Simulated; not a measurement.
# FH₆NSi₂: single points with varied inputs, part 2 of 2

Gaussian basis; the settings change from run to run.

## 6. BLYP/def2-TZVP

Set apart from the defaults: D3(BJ) dispersion, relativity set to none, the search for lower states set to full.

Contents of in.yaml:

```yaml
crystal:
  periodic: [false, false, false]
  atoms:
    - {symbol: F, position_ang: [-2.181006, 0.400076, -1.256829]}
    - {symbol: Si, position_ang: [-0.764481, 1.023690, -0.845247]}
    - {symbol: N, position_ang: [0.397604, -0.171314, -0.482199]}
    - {symbol: Si, position_ang: [0.699046, -0.942831, 1.040382]}
    - {symbol: H, position_ang: [-0.309533, 1.809096, -2.014692]}
    - {symbol: H, position_ang: [-1.001717, 1.841057, 0.363373]}
    - {symbol: H, position_ang: [0.903348, -0.543691, -1.274570]}
    - {symbol: H, position_ang: [0.339214, -2.385618, 1.014387]}
    - {symbol: H, position_ang: [-0.134652, -0.240692, 2.046620]}
    - {symbol: H, position_ang: [2.135278, -0.840773, 1.411674]}
basis:
  gaussian: {orbitals: def2-TZVP}
hamiltonian: {xc: {name: BLYP}, dispersion: d3bj, pseudopotentials: {relativity: none}}
scf: {lower_state_search: full}
```

Started as:

```sh
$ dft run in.yaml --threads 2 --pin off --events-out ev --progress --plain --max-ram 20480MiB --backend cpu
```

What it wrote:

```text
Functional definition: BLYP
  name "BLYP"
  cite "Becke, Phys. Rev. A 38, 3098 (1988) doi:10.1103/PhysRevA.38.3098"
  cite "Lee, Yang & Parr, Phys. Rev. B 37, 785 (1988) doi:10.1103/PhysRevB.37.785"
  parameter beta = 0.0042
  parameter a = 0.04918
  parameter b = 0.132
  parameter c = 0.2533
  parameter d = 0.349
  exchange = b88_x(beta = beta)
  correlation = lyp_c(a = a, b = b, c = c, d = d)
1079 factors; their error is unknown
mean field evaluation 1: about -20052.2436 eV, gradient 8.2e1 eV
mean field evaluation 2: about -20007.6586 eV, gradient 1.5e2 eV
mean field evaluation 4: about -20063.9989 eV, gradient 1.2e1 eV
mean field evaluation 8: about -20064.2273 eV, gradient 1.7e-1 eV
mean field evaluation 16: about -20064.2118 eV, gradient 8.0e-5 eV
mean field -20064.21184433 eV, -737.3461852679 hartree, gradient 8.0e-5 eV, S^2 0.000000; 0 other end points of the search recorded, 0 dependent functions left out
reference -20064.21221409 eV, -737.3461988564 hartree; 25, 25 occupied and 147, 147 virtual orbitals, 1079 factors
Total energy: -20064.66019140 eV, -737.3626617190 hartree
```

Run time: 2.3 s. Hardware: 2 threads of AMD EPYC 7R13, shared host.

## 7. PBE-QIDH/ANO-RCC-VTZP

Set apart from the defaults: coordinates scaled by 1.12.

Contents of in.yaml:

```yaml
crystal:
  periodic: [false, false, false]
  atoms:
    - {symbol: F, position_ang: [-2.442727, 0.448085, -1.407648]}
    - {symbol: Si, position_ang: [-0.856218, 1.146533, -0.946677]}
    - {symbol: N, position_ang: [0.445316, -0.191872, -0.540063]}
    - {symbol: Si, position_ang: [0.782931, -1.055971, 1.165227]}
    - {symbol: H, position_ang: [-0.346676, 2.026188, -2.256455]}
    - {symbol: H, position_ang: [-1.121923, 2.061984, 0.406978]}
    - {symbol: H, position_ang: [1.011750, -0.608934, -1.427518]}
    - {symbol: H, position_ang: [0.379920, -2.671892, 1.136114]}
    - {symbol: H, position_ang: [-0.150810, -0.269575, 2.292214]}
    - {symbol: H, position_ang: [2.391511, -0.941666, 1.581075]}
basis:
  gaussian: {orbitals: ANO-RCC-VTZP}
hamiltonian: {xc: {name: PBE-QIDH}}
```

Same command.

What it wrote, shortened:

```text
Functional definition: PBE-QIDH
  name "PBE-QIDH"
  cite "Brémond, Sancho-García, Pérez-Jiménez & Adamo, J. Chem. Phys. 141, 031101 (2014) doi:10.1063/1.4890314"
  cite "Perdew, Burke & Ernzerhof, Phys. Rev. Lett. 77, 3865 (1996) doi:10.1103/PhysRevLett.77.3865"
[...]
1245 factors; integrals over basis functions are off by at most 1.0e-3 eV
[...]
mean field -20075.11781773 eV, -737.7469723978 hartree, gradient 6.2e-6 eV, S^2 0.000000; 0 other end points of the search recorded, 0 dependent functions left out
12 core orbitals not correlated: weight in the atoms' cores, before any rotation towards them, 1.000 or more for the frozen orbitals, at most 0.000 for the correlated occupied ones
reference -20075.11783785 eV, -737.7469731375 hartree; 13, 13 occupied and 187, 187 virtual orbitals, 1245 factors
second order -22.72165935 eV of doubles, -0.00000000 eV of singles
Total energy: -20082.69172430 eV, -738.0253083308 hartree
Relativity: scalar
```

Run time: 23 s. Hardware: 2 threads of AMD EPYC 7R13, shared host; peak memory 0.59 GiB.

## 8. wB97/def2-SVPD

Contents of in.yaml:

```yaml
crystal:
  periodic: [false, false, false]
  atoms:
    - {symbol: F, position_ang: [-2.181006, 0.400076, -1.256829]}
    - {symbol: Si, position_ang: [-0.764481, 1.023690, -0.845247]}
    - {symbol: N, position_ang: [0.397604, -0.171314, -0.482199]}
    - {symbol: Si, position_ang: [0.699046, -0.942831, 1.040382]}
    - {symbol: H, position_ang: [-0.309533, 1.809096, -2.014692]}
    - {symbol: H, position_ang: [-1.001717, 1.841057, 0.363373]}
    - {symbol: H, position_ang: [0.903348, -0.543691, -1.274570]}
    - {symbol: H, position_ang: [0.339214, -2.385618, 1.014387]}
    - {symbol: H, position_ang: [-0.134652, -0.240692, 2.046620]}
    - {symbol: H, position_ang: [2.135278, -0.840773, 1.411674]}
basis:
  gaussian: {orbitals: def2-SVPD}
hamiltonian: {xc: {name: wB97}}
```

Launched as before.

What it wrote, shortened:

```text
Functional definition: wB97
  name "wB97"
  cite "Chai & Head-Gordon, J. Chem. Phys. 128, 084106 (2008) doi:10.1063/1.2834918"
  cite "Becke, J. Chem. Phys. 107, 8554 (1997) doi:10.1063/1.475007"
[...]
  # The coefficients of nought are those of the uniform gas.
[...]
      + integral(e_c_pw_opposite_spin*poly(b97_u_opposite, 1, cos1, cos2, cos3, cos4))
1200 factors; their error is unknown
652 factors; integrals over basis functions are off by at most 1.9e-5 eV
[...]
mean field -20053.57391626 eV, -736.9552486219 hartree, gradient 3.3e-5 eV, S^2 0.000000; 0 other end points of the search recorded, 0 dependent functions left out
reference -20053.57390267 eV, -736.9552481224 hartree; 25, 25 occupied and 114, 114 virtual orbitals, 1200 factors
Total energy: -20053.57390267 eV, -736.9552481224 hartree
```

Wall time 6 s (2 threads of AMD EPYC 7R13, shared host).

## 9. r2SCAN/def2-TZVPP

Set apart from the defaults: density fitting with def2-universal-jkfit.

in.yaml: that of step 8 with these lines changed.

```diff
@@ -14,3 +14,4 @@
 basis:
-  gaussian: {orbitals: def2-SVPD}
-hamiltonian: {xc: {name: wB97}}
+  gaussian: {orbitals: def2-TZVPP, fitting: {mean_field: def2-universal-jkfit}}
+hamiltonian: {xc: {name: r2SCAN}}
+output: {forces: true}
```

The command is unchanged.

What it wrote, shortened:

```text
Functional definition: r2SCAN
  name "r2SCAN"
  cite "Furness, Kaplan, Ning, Perdew & Sun, J. Phys. Chem. Lett. 11, 8208 (2020) doi:10.1021/acs.jpclett.0c02405"
  cite "Furness, Kaplan, Ning, Perdew & Sun, J. Phys. Chem. Lett. 11, 9248 (2020) doi:10.1021/acs.jpclett.0c03077"
  parent r2scan
[...]
518 factors; integrals over basis functions are off by at most 1.6e0 eV
[...]
mean field -20061.97793004 eV, -737.2640904320 hartree, gradient 1.8e-5 eV, S^2 0.000000; 0 other end points of the search recorded, 0 dependent functions left out
[...]
reference -20061.97794366 eV, -737.2640909326 hartree; 25, 25 occupied and 205, 205 virtual orbitals, 518 factors
Total energy: -20061.97794366 eV, -737.2640909326 hartree
Atom 0 at    -2.181006     0.400076    -1.256829 Å, force    -0.038276    -0.020146    -0.008156 eV/Å
Atom 1 at    -0.764481     1.023690    -0.845247 Å, force     0.002175     0.084074    -0.013080 eV/Å
Atom 2 at     0.397604    -0.171314    -0.482199 Å, force    -0.001779     0.000263     0.016405 eV/Å
Atom 3 at     0.699046    -0.942831     1.040382 Å, force     0.015946    -0.022381     0.041261 eV/Å
Atom 4 at    -0.309533     1.809096    -2.014692 Å, force    -0.008547    -0.011311     0.027883 eV/Å
Atom 5 at    -1.001717     1.841057     0.363373 Å, force     0.011869    -0.014085    -0.029073 eV/Å
Atom 6 at     0.903348    -0.543691    -1.274570 Å, force     0.018532    -0.012443    -0.023875 eV/Å
Atom 7 at     0.339214    -2.385618     1.014387 Å, force     0.009636     0.025723     0.008802 eV/Å
Atom 8 at    -0.134652    -0.240692     2.046620 Å, force     0.020321    -0.021992    -0.021504 eV/Å
Atom 9 at     2.135278    -0.840773     1.411674 Å, force    -0.029878    -0.007702     0.001337 eV/Å
Dipole moment:     0.346144    -0.034486    -0.052905 e Å
```

Run time: 6 s. Hardware: 2 threads of AMD EPYC 7R13, shared host.

Largest force 0.085 eV/Å, dipole 1.69 D.

## 10. PBE0/def2-mTZVPP

This run has unrestricted orbitals, high accuracy.

in.yaml: that of step 9 with these lines changed.

```diff
@@ -14,4 +14,6 @@
 basis:
-  gaussian: {orbitals: def2-TZVPP, fitting: {mean_field: def2-universal-jkfit}}
-hamiltonian: {xc: {name: r2SCAN}}
+  gaussian: {orbitals: def2-mTZVPP}
+magnetization: {spin_polarized: true, initial_magnetization: 0}
+hamiltonian: {xc: {name: PBE0}}
+accuracy: high
 output: {forces: true}
```

Same command.

What it wrote, shortened:

```text
Functional definition: PBE0
  name "PBE0"
  cite "Adamo & Barone, J. Chem. Phys. 110, 6158 (1999) doi:10.1063/1.478522"
  cite "Perdew, Burke & Ernzerhof, Phys. Rev. Lett. 77, 3865 (1996) doi:10.1103/PhysRevLett.77.3865"
  parent pbe
[...]
2682 factors; integrals over basis functions are off by at most 5.9e-9 eV
[...]
mean field -20053.68705366 eV, -736.9594063448 hartree, gradient 3.6e-8 eV, S^2 0.000000; 0 other end points of the search recorded, 0 dependent functions left out
[...]
reference -20053.68705723 eV, -736.9594064761 hartree; 25, 25 occupied and 107, 107 virtual orbitals, 2682 factors
Total energy: -20053.68705723 eV, -736.9594064761 hartree
Atom 0 at    -2.181006     0.400076    -1.256829 Å, force    -0.261659    -0.113914    -0.077195 eV/Å
Atom 1 at    -0.764481     1.023690    -0.845247 Å, force     0.170909     0.224371     0.050955 eV/Å
Atom 2 at     0.397604    -0.171314    -0.482199 Å, force     0.059556    -0.029129    -0.088165 eV/Å
Atom 3 at     0.699046    -0.942831     1.040382 Å, force     0.021582    -0.065652     0.129004 eV/Å
Atom 4 at    -0.309533     1.809096    -2.014692 Å, force    -0.004809    -0.004151     0.007574 eV/Å
Atom 5 at    -1.001717     1.841057     0.363373 Å, force    -0.001109    -0.004586    -0.007115 eV/Å
Atom 6 at     0.903348    -0.543691    -1.274570 Å, force     0.014619    -0.009897    -0.017838 eV/Å
Atom 7 at     0.339214    -2.385618     1.014387 Å, force     0.000355     0.004833     0.002930 eV/Å
Atom 8 at    -0.134652    -0.240692     2.046620 Å, force     0.004990    -0.003832     0.000340 eV/Å
Atom 9 at     2.135278    -0.840773     1.411674 Å, force    -0.004433     0.001956    -0.000490 eV/Å
Dipole moment:     0.367707    -0.020652    -0.028149 e Å
```

Run time: 14 s. Hardware: 2 threads of AMD EPYC 7R13, shared host; peak memory 0.82 GiB.

Largest force 0.296 eV/Å, dipole 1.77 D, ⟨S²⟩ 0.000.

## 11. All runs side by side

| level | charge | multiplicity | geometry | functions | energy (eV) | time |
| --- | --- | --- | --- | --- | --- | --- |
| SVWN5/aug-cc-pVTZ | 0 | 1 | relaxed | 330 | -19971.707 | 9.6 s |
| B3LYP5/aug-cc-pVTZ | 0 | 1 | relaxed, point charge | 330 | -20061.454 | 2.7 s |
| B3LYP5/ANO-RCC-VTZP | 0 | 1 | relaxed | 212 | -20098.239 | 12 s |
| LC-wPBE/cc-pVTZ-DK | 0 | 1 | relaxed | 212 | -20094.242 | 4 s |
| BLYP/def2-TZVP | 0 | 1 | relaxed | 172 | -20064.660 | 2.3 s |
| PBE-QIDH/ANO-RCC-VTZP | 0 | 1 | scaled | 212 | -20082.692 | 23 s |
| wB97/def2-SVPD | 0 | 1 | relaxed | 139 | -20053.574 | 6 s |
| r2SCAN/def2-TZVPP | 0 | 1 | relaxed | 230 | -20061.978 | 6 s |
| PBE0/def2-mTZVPP | 0 | 1 | relaxed | 132 | -20053.687 | 14 s |

## 12. What came out

What follows sums up all 2 parts.

```
                                         quantity                        value
                                             runs                            9
                                         quickest        BLYP/def2-TZVP, 2.3 s
                                          slowest  PBE-QIDH/ANO-RCC-VTZP, 23 s
spread of total energies, same state and geometry                     126.5 eV
                  dipole, same state and geometry               1.69 to 1.77 D
```

What this shows: PBE-QIDH/ANO-RCC-VTZP took 10 times as long as BLYP/def2-TZVP. The jobs differ in tasks and options as well as level. The totals spread over 127 eV; they can't be compared across methods or bases. Some of these runs are scalar-relativistic and others not, which shifts the totals of all-electron atoms past neon by eV; core potentials, where a basis has them, take the core out of the total altogether. At the PBE0-D4/def2-TZVP geometry and in the same state, runs without warnings or point charges leave forces up to 0.62 eV/Å (B3LYP5/ANO-RCC-VTZP). At that geometry and state the dipole changes by 5 % between the lowest and highest value.
